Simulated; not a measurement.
# C3H7F2Ga: one molecule under many settings

How do the results and run time of C3H7F2Ga respond when the settings are drawn wide?

Method: the settings change from run to run; program: unnamed code, Gaussian basis.

**1. The molecule**

The geometry comes from an earlier relaxation with PBE0-D4 in a triple-zeta def2 set; it is a stationary point, not always the lowest conformer.

13 atoms, charge 0, spin multiplicity 1.

Atoms are counted from 1 here; the program's logs count them from 0.

Bond lengths: C1–C2 1.525 Å, C1–H7 1.095 Å, C1–H8 1.093 Å, C1–H9 1.092 Å, C2–C3 1.524 Å, C2–Ga4 1.962 Å, C2–H10 1.097 Å, C3–H11 1.093 Å, C3–H12 1.095 Å, C3–H13 1.092 Å, Ga4–F5 1.751 Å, Ga4–F6 1.751 Å. Angles: C2–C1–H7 110.0°, C2–C1–H8 111.6°, C2–C1–H9 112.4°, H7–C1–H8 107.1°, H7–C1–H9 107.9°, H8–C1–H9 107.6°, C1–C2–C3 112.7°, C1–C2–Ga4 111.4°, C1–C2–H10 108.5°, C3–C2–Ga4 111.5°, C3–C2–H10 108.6°, Ga4–C2–H10 103.6°, C2–C3–H11 111.6°, C2–C3–H12 110.0°, C2–C3–H13 112.4°, H11–C3–H12 107.2°, H11–C3–H13 107.5°, H12–C3–H13 107.9° and more.

**2. r2SCANh/6-31G***

in.yaml

```yaml
crystal:
  periodic: [false, false, false]
  atoms:
    - {symbol: C, position_ang: [-0.722476, -0.259995, 1.270051]}
    - {symbol: C, position_ang: [0.308873, 0.168062, 0.231931]}
    - {symbol: C, position_ang: [0.986053, -1.016841, -0.447053]}
    - {symbol: Ga, position_ang: [-0.465465, 1.404461, -1.080645]}
    - {symbol: F, position_ang: [0.077803, 1.573795, -2.736834]}
    - {symbol: F, position_ang: [-1.789284, 2.503655, -0.754639]}
    - {symbol: H, position_ang: [-0.245285, -0.872924, 2.042091]}
    - {symbol: H, position_ang: [-1.516324, -0.864760, 0.823566]}
    - {symbol: H, position_ang: [-1.194419, 0.591978, 1.763221]}
    - {symbol: H, position_ang: [1.077307, 0.770820, 0.732000]}
    - {symbol: H, position_ang: [0.262428, -1.651132, -0.965899]}
    - {symbol: H, position_ang: [1.486278, -1.641783, 0.300395]}
    - {symbol: H, position_ang: [1.734512, -0.705356, -1.178174]}
basis:
  gaussian: {orbitals: "6-31G*"}
hamiltonian: {xc: {name: r2SCANh}}
output: {forces: true}
```

Started as:

```console
> dft run in.yaml --threads 4 --pin off --events-out ev --progress --plain --max-ram 11315MiB
```

The program printed, shortened:

```text
Functional definition: r2SCANh
  name "r2SCANh"
  cite "Bursch, Neugebauer, Ehlert & Grimme, J. Chem. Phys. 156, 134105 (2022) doi:10.1063/5.0086040"
  cite "Furness, Kaplan, Ning, Perdew & Sun, J. Phys. Chem. Lett. 11, 8208 (2020) doi:10.1021/acs.jpclett.0c02405"
  cite "Furness, Kaplan, Ning, Perdew & Sun, J. Phys. Chem. Lett. 11, 9248 (2020) doi:10.1021/acs.jpclett.0c03077"
  parent r2scan
[...]
1219 factors; integrals over basis functions are off by at most 8.4e-4 eV
[...]
mean field -61026.53536966 eV, -2242.6838095636 hartree, gradient 5.3e-5 eV, S^2 0.000000; 0 other end points of the search recorded, 0 dependent functions left out
[...]
reference -61026.53538594 eV, -2242.6838101620 hartree; 37, 37 occupied and 87, 87 virtual orbitals, 1219 factors
Total energy: -61026.53538594 eV, -2242.6838101620 hartree
Atom 0 at    -0.722476    -0.259995     1.270051 Å, force    -0.079832    -0.024855     0.046939 eV/Å
Atom 1 at     0.308873     0.168062     0.231931 Å, force     0.002470     0.129448    -0.055847 eV/Å
Atom 2 at     0.986053    -1.016841    -0.447053 Å, force     0.025656    -0.071782    -0.059606 eV/Å
Atom 3 at    -0.465465     1.404461    -1.080645 Å, force    -0.089348     0.102223    -0.130412 eV/Å
Atom 4 at     0.077803     1.573795    -2.736834 Å, force    -0.055254    -0.017894     0.183432 eV/Å
Atom 5 at    -1.789284     2.503655    -0.754639 Å, force     0.147038    -0.118889    -0.033063 eV/Å
Atom 6 at    -0.245285    -0.872924     2.042091 Å, force     0.036962    -0.043539     0.057107 eV/Å
Atom 7 at    -1.516324    -0.864760     0.823566 Å, force    -0.051087    -0.039991    -0.046298 eV/Å
Atom 8 at    -1.194419     0.591978     1.763221 Å, force    -0.029842     0.068629     0.040272 eV/Å
Atom 9 at     1.077307     0.770820     0.732000 Å, force     0.056913     0.068250     0.025916 eV/Å
Atom 10 at     0.262428    -1.651132    -0.965899 Å, force    -0.063057    -0.035554    -0.033544 eV/Å
Atom 11 at     1.486278    -1.641783     0.300395 Å, force     0.037596    -0.044590     0.055902 eV/Å
Atom 12 at     1.734512    -0.705356    -1.178174 Å, force     0.061786     0.028544    -0.050799 eV/Å
Dipole moment:     0.301252    -0.503184     0.519882 e Å
```

It took 4.2 s on 4 threads of Arm Neoverse V1, shared host; peak memory 0.33 GiB.

Largest force 0.192 eV/Å, dipole 3.76 D.

**3. PBEsol/STO-3G**

Set apart from the defaults: unrestricted orbitals.

Changes to in.yaml since step 2:

```diff
@@ -17,4 +17,5 @@
 basis:
-  gaussian: {orbitals: "6-31G*"}
-hamiltonian: {xc: {name: r2SCANh}}
+  gaussian: {orbitals: STO-3G}
+magnetization: {spin_polarized: true, initial_magnetization: 0}
+hamiltonian: {xc: {name: PBEsol}}
 output: {forces: true}
```

Same command.

The program printed, shortened:

```text
Functional definition: PBEsol
  name "PBEsol"
  cite "Perdew et al., Phys. Rev. Lett. 100, 136406 (2008) doi:10.1103/PhysRevLett.100.136406"
  cite "Perdew, Burke & Ernzerhof, Phys. Rev. Lett. 77, 3865 (1996) doi:10.1103/PhysRevLett.77.3865"
  parent pbesol
[...]
640 factors; integrals over basis functions are off by at most 6.1e-5 eV
[...]
mean field -60216.34117669 eV, -2212.9097221413 hartree, gradient 8.0e-6 eV, S^2 0.026968; 11 other end points of the search recorded, 0 dependent functions left out
[...]
reference -60216.34120253 eV, -2212.9097230908 hartree; 37, 37 occupied and 13, 13 virtual orbitals, 640 factors
Total energy: -60216.34120253 eV, -2212.9097230908 hartree
Atom 0 at    -0.722476    -0.259995     1.270051 Å, force    -0.178488    -0.433317     0.394505 eV/Å
Atom 1 at     0.308873     0.168062     0.231931 Å, force    -1.296546     2.824839    -2.516279 eV/Å
[...]
Atom 3 at    -0.465465     1.404461    -1.080645 Å, force    -0.020881     0.050891    -0.044815 eV/Å
Atom 4 at     0.077803     1.573795    -2.736834 Å, force    -1.267231     0.083629     2.660213 eV/Å
Atom 5 at    -1.789284     2.503655    -0.754639 Å, force     2.211972    -1.650534    -1.034152 eV/Å
Atom 6 at    -0.245285    -0.872924     2.042091 Å, force     0.177833    -0.284906     0.390189 eV/Å
Atom 7 at    -1.516324    -0.864760     0.823566 Å, force    -0.319223    -0.241555    -0.236194 eV/Å
Atom 8 at    -1.194419     0.591978     1.763221 Å, force    -0.155503     0.452935     0.192189 eV/Å
Atom 9 at     1.077307     0.770820     0.732000 Å, force     0.416990     0.108924     0.361102 eV/Å
Atom 10 at     0.262428    -1.651132    -0.965899 Å, force    -0.344414    -0.234067    -0.211570 eV/Å
Atom 11 at     1.486278    -1.641783     0.300395 Å, force     0.257017    -0.322073     0.308323 eV/Å
Atom 12 at     1.734512    -0.705356    -1.178174 Å, force     0.344645     0.234661    -0.306288 eV/Å
Dipole moment:     0.028749    -0.023095     0.039696 e Å
```

Wall time 6 s (4 threads of Arm Neoverse V1, shared host).

Largest force 3.999 eV/Å, dipole 0.26 D, ⟨S²⟩ 0.027.

**4. PBE-QIDH/6-31G**

Set apart from the defaults: charge -1, multiplicity 2, finite nuclei, high accuracy.

Changes to in.yaml since step 3:

```diff
@@ -17,5 +17,7 @@
 basis:
-  gaussian: {orbitals: STO-3G}
-magnetization: {spin_polarized: true, initial_magnetization: 0}
-hamiltonian: {xc: {name: PBEsol}}
+  gaussian: {orbitals: 6-31G, nuclear_model: gaussian}
+total_charge: -1
+magnetization: {spin_polarized: true, initial_magnetization: 1}
+hamiltonian: {xc: {name: PBE-QIDH}}
+accuracy: high
 output: {forces: true}
```

The command is unchanged.

The program printed, shortened:

```text
Functional definition: PBE-QIDH
  name "PBE-QIDH"
  cite "Brémond, Sancho-García, Pérez-Jiménez & Adamo, J. Chem. Phys. 141, 031101 (2014) doi:10.1063/1.4890314"
  cite "Perdew, Burke & Ernzerhof, Phys. Rev. Lett. 77, 3865 (1996) doi:10.1103/PhysRevLett.77.3865"
[...]
2089 factors; integrals over basis functions are off by at most 6.4e-9 eV
[...]
mean field -60988.89339447 eV, -2241.3004924902 hartree, gradient 3.1e-8 eV, S^2 0.757566; 2 other end points of the search recorded, 0 dependent functions left out
14 core orbitals not correlated: weight in the atoms' cores, before any rotation towards them, 1.000 or more for the frozen orbitals, at most 0.000 for the correlated occupied ones
reference -60988.89339600 eV, -2241.3004925464 hartree; 24, 23 occupied and 50, 51 virtual orbitals, 2089 factors
second order -22.74138562 eV of doubles, -0.00000000 eV of singles
[...]
Atom 3 at    -0.465465     1.404461    -1.080645 Å, force    -0.181449    -1.348890     0.430049 eV/Å
Atom 4 at     0.077803     1.573795    -2.736834 Å, force     0.676845     0.262004    -1.379323 eV/Å
Atom 5 at    -1.789284     2.503655    -0.754639 Å, force    -1.016486     1.100871     0.420565 eV/Å
Atom 6 at    -0.245285    -0.872924     2.042091 Å, force     0.081444    -0.098606     0.198788 eV/Å
Atom 7 at    -1.516324    -0.864760     0.823566 Å, force    -0.002452     0.094167    -0.164501 eV/Å
Atom 8 at    -1.194419     0.591978     1.763221 Å, force     0.003202     0.065122    -0.054468 eV/Å
Atom 9 at     1.077307     0.770820     0.732000 Å, force     0.057391    -0.340967     0.202610 eV/Å
Atom 10 at     0.262428    -1.651132    -0.965899 Å, force    -0.112487     0.132434    -0.047800 eV/Å
Atom 11 at     1.486278    -1.641783     0.300395 Å, force     0.137361    -0.126390     0.120793 eV/Å
Atom 12 at     1.734512    -0.705356    -1.178174 Å, force    -0.016887     0.079122    -0.025064 eV/Å
Dipole moment:     0.489616    -0.667448     0.771784 e Å
```

It took 34 s on 4 threads of Arm Neoverse V1, shared host; peak memory 0.62 GiB.

Largest force 1.559 eV/Å, ⟨S²⟩ 0.758.

**5. wB97X-V/x2c-TZVPPall**

This run has density fitting with def2-universal-jkfit, finite nuclei.

Changes to in.yaml since step 4:

```diff
@@ -17,7 +17,4 @@
 basis:
-  gaussian: {orbitals: 6-31G, nuclear_model: gaussian}
-total_charge: -1
-magnetization: {spin_polarized: true, initial_magnetization: 1}
-hamiltonian: {xc: {name: PBE-QIDH}}
-accuracy: high
+  gaussian: {orbitals: x2c-TZVPPall, fitting: {mean_field: def2-universal-jkfit}, nuclear_model: gaussian}
+hamiltonian: {xc: {name: wB97X-V}}
 output: {forces: true}
```

Launched as before.

The program printed, shortened:

```text
Functional definition: wB97X-V
  name "wB97X-V"
  cite "Mardirossian & Head-Gordon, Phys. Chem. Chem. Phys. 16, 9904 (2014) doi:10.1039/C3CP54374A"
  cite "Becke, J. Chem. Phys. 107, 8554 (1997) doi:10.1063/1.475007"
  cite "Vydrov & Van Voorhis, J. Chem. Phys. 133, 244103 (2010) doi:10.1063/1.3521275"
[...]
      + integral(e_c_pw_opposite_spin*poly(b97_u_opposite, cos0, cos1)) + vv10(b, c)
771 factors; integrals over basis functions are off by at most 1.7e0 eV
771 factors; integrals over basis functions are off by at most 7.9e-7 eV
[...]
mean field -61559.40217586 eV, -2262.2663035012 hartree, gradient 7.5e-5 eV, S^2 0.000000; 0 other end points of the search recorded, 0 dependent functions left out
[...]
reference -61559.40217362 eV, -2262.2663034190 hartree; 37, 37 occupied and 264, 264 virtual orbitals, 771 factors
Total energy: -61559.40217362 eV, -2262.2663034190 hartree
[...]
Atom 3 at    -0.465465     1.404461    -1.080645 Å, force     0.059519    -0.124142     0.113470 eV/Å
Atom 4 at     0.077803     1.573795    -2.736834 Å, force    -0.019251     0.002325     0.042151 eV/Å
Atom 5 at    -1.789284     2.503655    -0.754639 Å, force     0.035064    -0.025856    -0.016428 eV/Å
Atom 6 at    -0.245285    -0.872924     2.042091 Å, force     0.008367    -0.004068     0.004145 eV/Å
Atom 7 at    -1.516324    -0.864760     0.823566 Å, force    -0.018392    -0.013022    -0.022750 eV/Å
Atom 8 at    -1.194419     0.591978     1.763221 Å, force    -0.007087     0.025205     0.005220 eV/Å
Atom 9 at     1.077307     0.770820     0.732000 Å, force     0.002132    -0.007877     0.005459 eV/Å
Atom 10 at     0.262428    -1.651132    -0.965899 Å, force    -0.027953    -0.008712    -0.013349 eV/Å
Atom 11 at     1.486278    -1.641783     0.300395 Å, force     0.002989    -0.002020     0.009782 eV/Å
Atom 12 at     1.734512    -0.705356    -1.178174 Å, force     0.014181     0.015902    -0.016153 eV/Å
Dipole moment:     0.313917    -0.513352     0.536680 e Å
```

Wall time 13 s (4 threads of Arm Neoverse V1, shared host); peak memory 1.2 GiB.

Largest force 0.413 eV/Å, dipole 3.87 D.

**6. HF/pcseg-2**

Changes to in.yaml since step 5:

```diff
@@ -17,4 +17,4 @@
 basis:
-  gaussian: {orbitals: x2c-TZVPPall, fitting: {mean_field: def2-universal-jkfit}, nuclear_model: gaussian}
-hamiltonian: {xc: {name: wB97X-V}}
+  gaussian: {orbitals: pcseg-2}
+hamiltonian: {xc: {name: HF}}
 output: {forces: true}
```

Same command.

The program printed, shortened:

```text
Functional definition: HF
  name "HF"
  cite "Fock, Z. Phys. 61, 126 (1930) doi:10.1007/BF01340294"
  parent pbe
[...]
1929 factors; their error is unknown
[...]
mean field -60954.21442435 eV, -2240.0260638443 hartree, gradient 9.4e-6 eV, S^2 0.000000; 0 other end points of the search recorded, 0 dependent functions left out
[...]
reference -60954.21442435 eV, -2240.0260638443 hartree; 37, 37 occupied and 254, 254 virtual orbitals, 1929 factors
Total energy: -60954.21442435 eV, -2240.0260638443 hartree
Atom 0 at    -0.722476    -0.259995     1.270051 Å, force    -0.260396    -0.228218     0.445270 eV/Å
Atom 1 at     0.308873     0.168062     0.231931 Å, force     0.263589     0.389757     0.092955 eV/Å
Atom 2 at     0.986053    -1.016841    -0.447053 Å, force     0.288199    -0.473262    -0.109613 eV/Å
Atom 3 at    -0.465465     1.404461    -1.080645 Å, force    -0.369556     0.588768    -0.625307 eV/Å
Atom 4 at     0.077803     1.573795    -2.736834 Å, force    -0.174951    -0.043403     0.527728 eV/Å
Atom 5 at    -1.789284     2.503655    -0.754639 Å, force     0.425912    -0.343953    -0.109949 eV/Å
Atom 6 at    -0.245285    -0.872924     2.042091 Å, force    -0.182949     0.189015    -0.213765 eV/Å
Atom 7 at    -1.516324    -0.864760     0.823566 Å, force     0.219265     0.178590     0.133033 eV/Å
Atom 8 at    -1.194419     0.591978     1.763221 Å, force     0.146465    -0.259061    -0.144188 eV/Å
Atom 9 at     1.077307     0.770820     0.732000 Å, force    -0.212422    -0.252179    -0.101190 eV/Å
Atom 10 at     0.262428    -1.651132    -0.965899 Å, force     0.213875     0.181055     0.140274 eV/Å
Atom 11 at     1.486278    -1.641783     0.300395 Å, force    -0.135305     0.168244    -0.260675 eV/Å
Atom 12 at     1.734512    -0.705356    -1.178174 Å, force    -0.221726    -0.095353     0.225429 eV/Å
Dipole moment:     0.329815    -0.527144     0.558348 e Å
```

Wall time 6 s (4 threads of Arm Neoverse V1, shared host); peak memory 1.1 GiB.

Largest force 0.935 eV/Å, dipole 4.01 D.

**7. B2GP-PLYP/def2-TZVPD**

Options: unrestricted orbitals, coordinates scaled by 0.92, a grid of angular degree 47.

in.yaml

```yaml
crystal:
  periodic: [false, false, false]
  atoms:
    - {symbol: C, position_ang: [-0.664678, -0.239196, 1.168447]}
    - {symbol: C, position_ang: [0.284163, 0.154617, 0.213377]}
    - {symbol: C, position_ang: [0.907169, -0.935494, -0.411289]}
    - {symbol: Ga, position_ang: [-0.428228, 1.292104, -0.994194]}
    - {symbol: F, position_ang: [0.071578, 1.447891, -2.517887]}
    - {symbol: F, position_ang: [-1.646142, 2.303363, -0.694268]}
    - {symbol: H, position_ang: [-0.225662, -0.803090, 1.878724]}
    - {symbol: H, position_ang: [-1.395018, -0.795580, 0.757681]}
    - {symbol: H, position_ang: [-1.098866, 0.544620, 1.622163]}
    - {symbol: H, position_ang: [0.991123, 0.709154, 0.673440]}
    - {symbol: H, position_ang: [0.241434, -1.519041, -0.888627]}
    - {symbol: H, position_ang: [1.367376, -1.510440, 0.276363]}
    - {symbol: H, position_ang: [1.595751, -0.648927, -1.083920]}
basis:
  gaussian: {orbitals: def2-TZVPD, final_grid: {core_spheres: 20, valence_spheres: 16, degree: 47}}
magnetization: {spin_polarized: true, initial_magnetization: 0}
hamiltonian: {xc: {name: B2GP-PLYP}}
```

The command is unchanged.

The program printed, shortened:

```text
Functional definition: B2GP-PLYP
  name "B2GP-PLYP"
  cite "Karton, Tarnopolsky, Lamère, Schatz & Martin, J. Phys. Chem. A 112, 12868 (2008) doi:10.1021/jp801805p"
  cite "Becke, Phys. Rev. A 38, 3098 (1988) doi:10.1103/PhysRevA.38.3098"
  cite "Lee, Yang & Parr, Phys. Rev. B 37, 785 (1988) doi:10.1103/PhysRevB.37.785"
[...]
2073 factors; integrals over basis functions are off by at most 7.9e-4 eV
[...]
mean field -61005.88806302 eV, -2241.9250350398 hartree, gradient 8.5e-6 eV, S^2 0.000000; 0 other end points of the search recorded, 0 dependent functions left out
14 core orbitals not correlated: weight in the atoms' cores, before any rotation towards them, 1.000 or more for the frozen orbitals, at most 0.000 for the correlated occupied ones
reference -61005.88820965 eV, -2241.9250404285 hartree; 23, 23 occupied and 271, 271 virtual orbitals, 2073 factors
second order -38.54467620 eV of doubles, -0.00000000 eV of singles
Total energy: -61019.76429308 eV, -2242.4349770890 hartree
```

Wall time 28 s (4 threads of Arm Neoverse V1, shared host); peak memory 1.6 GiB.

⟨S²⟩ 0.000.

**8. CAM-B3LYP/STO-3G**

Set apart from the defaults: coordinates scaled by 1.25, D4 dispersion.

in.yaml

```yaml
crystal:
  periodic: [false, false, false]
  atoms:
    - {symbol: C, position_ang: [-0.903095, -0.324994, 1.587563]}
    - {symbol: C, position_ang: [0.386091, 0.210078, 0.289914]}
    - {symbol: C, position_ang: [1.232566, -1.271051, -0.558816]}
    - {symbol: Ga, position_ang: [-0.581831, 1.755576, -1.350807]}
    - {symbol: F, position_ang: [0.097253, 1.967243, -3.421043]}
    - {symbol: F, position_ang: [-2.236606, 3.129569, -0.943299]}
    - {symbol: H, position_ang: [-0.306606, -1.091155, 2.552614]}
    - {symbol: H, position_ang: [-1.895405, -1.080950, 1.029458]}
    - {symbol: H, position_ang: [-1.493024, 0.739973, 2.204026]}
    - {symbol: H, position_ang: [1.346634, 0.963525, 0.915001]}
    - {symbol: H, position_ang: [0.328036, -2.063915, -1.207374]}
    - {symbol: H, position_ang: [1.857847, -2.052229, 0.375493]}
    - {symbol: H, position_ang: [2.168140, -0.881695, -1.472718]}
basis:
  gaussian: {orbitals: STO-3G}
hamiltonian: {xc: {name: CAM-B3LYP}, dispersion: d4}
output: {forces: true}
```

Launched as before.

The program printed, shortened:

```text
Functional definition: CAM-B3LYP
  name "CAM-B3LYP"
  cite "Yanai, Tew & Handy, Chem. Phys. Lett. 393, 51 (2004) doi:10.1016/j.cplett.2004.06.011"
  cite "Iikura, Tsuneda, Yanai & Hirao, J. Chem. Phys. 115, 3540 (2001) doi:10.1063/1.1383587"
  cite "Becke, Phys. Rev. A 38, 3098 (1988) doi:10.1103/PhysRevA.38.3098"
  cite "Lee, Yang & Parr, Phys. Rev. B 37, 785 (1988) doi:10.1103/PhysRevB.37.785"
  cite "Vosko, Wilk & Nusair, Can. J. Phys. 58, 1200 (1980) doi:10.1139/p80-159"
[...]
  # Exact exchange under (alpha + beta erf(omega r))/r, Becke's under what is left of 1/r.
[...]
620 factors; integrals over basis functions are off by at most 5.8e-5 eV
225 factors; integrals over basis functions are off by at most 2.6e-6 eV
[...]
mean field -60286.63637774 eV, -2215.4930231320 hartree, gradient 6.2e-6 eV, S^2 0.000000; 6 other end points of the search recorded, 0 dependent functions left out
[...]
Atom 3 at    -0.581831     1.755576    -1.350807 Å, force    -0.253883     1.543310    -0.970254 eV/Å
Atom 4 at     0.097253     1.967243    -3.421043 Å, force    -1.833927    -0.550905     4.745286 eV/Å
Atom 5 at    -2.236606     3.129569    -0.943299 Å, force     3.719561    -3.316040    -1.151518 eV/Å
Atom 6 at    -0.306606    -1.091155     2.552614 Å, force    -2.357822     3.227542    -4.078545 eV/Å
Atom 7 at    -1.895405    -1.080950     1.029458 Å, force     4.238546     3.200759     2.164133 eV/Å
Atom 8 at    -1.493024     0.739973     2.204026 Å, force     2.619853    -4.304391    -2.720486 eV/Å
Atom 9 at     1.346634     0.963525     0.915001 Å, force    -3.804339    -3.105703    -2.425252 eV/Å
Atom 10 at     0.328036    -2.063915    -1.207374 Å, force     3.651349     3.451658     2.765641 eV/Å
Atom 11 at     1.857847    -2.052229     0.375493 Å, force    -2.632831     3.358869    -3.795108 eV/Å
Atom 12 at     2.168140    -0.881695    -1.472718 Å, force    -3.967055    -1.385267     3.890704 eV/Å
Dipole moment:     0.089245    -0.249633     0.200750 e Å
```

It took 4.5 s on 4 threads of Arm Neoverse V1, shared host.

Largest force 5.735 eV/Å, dipole 1.60 D.

(Continued in part 2 of 2.)
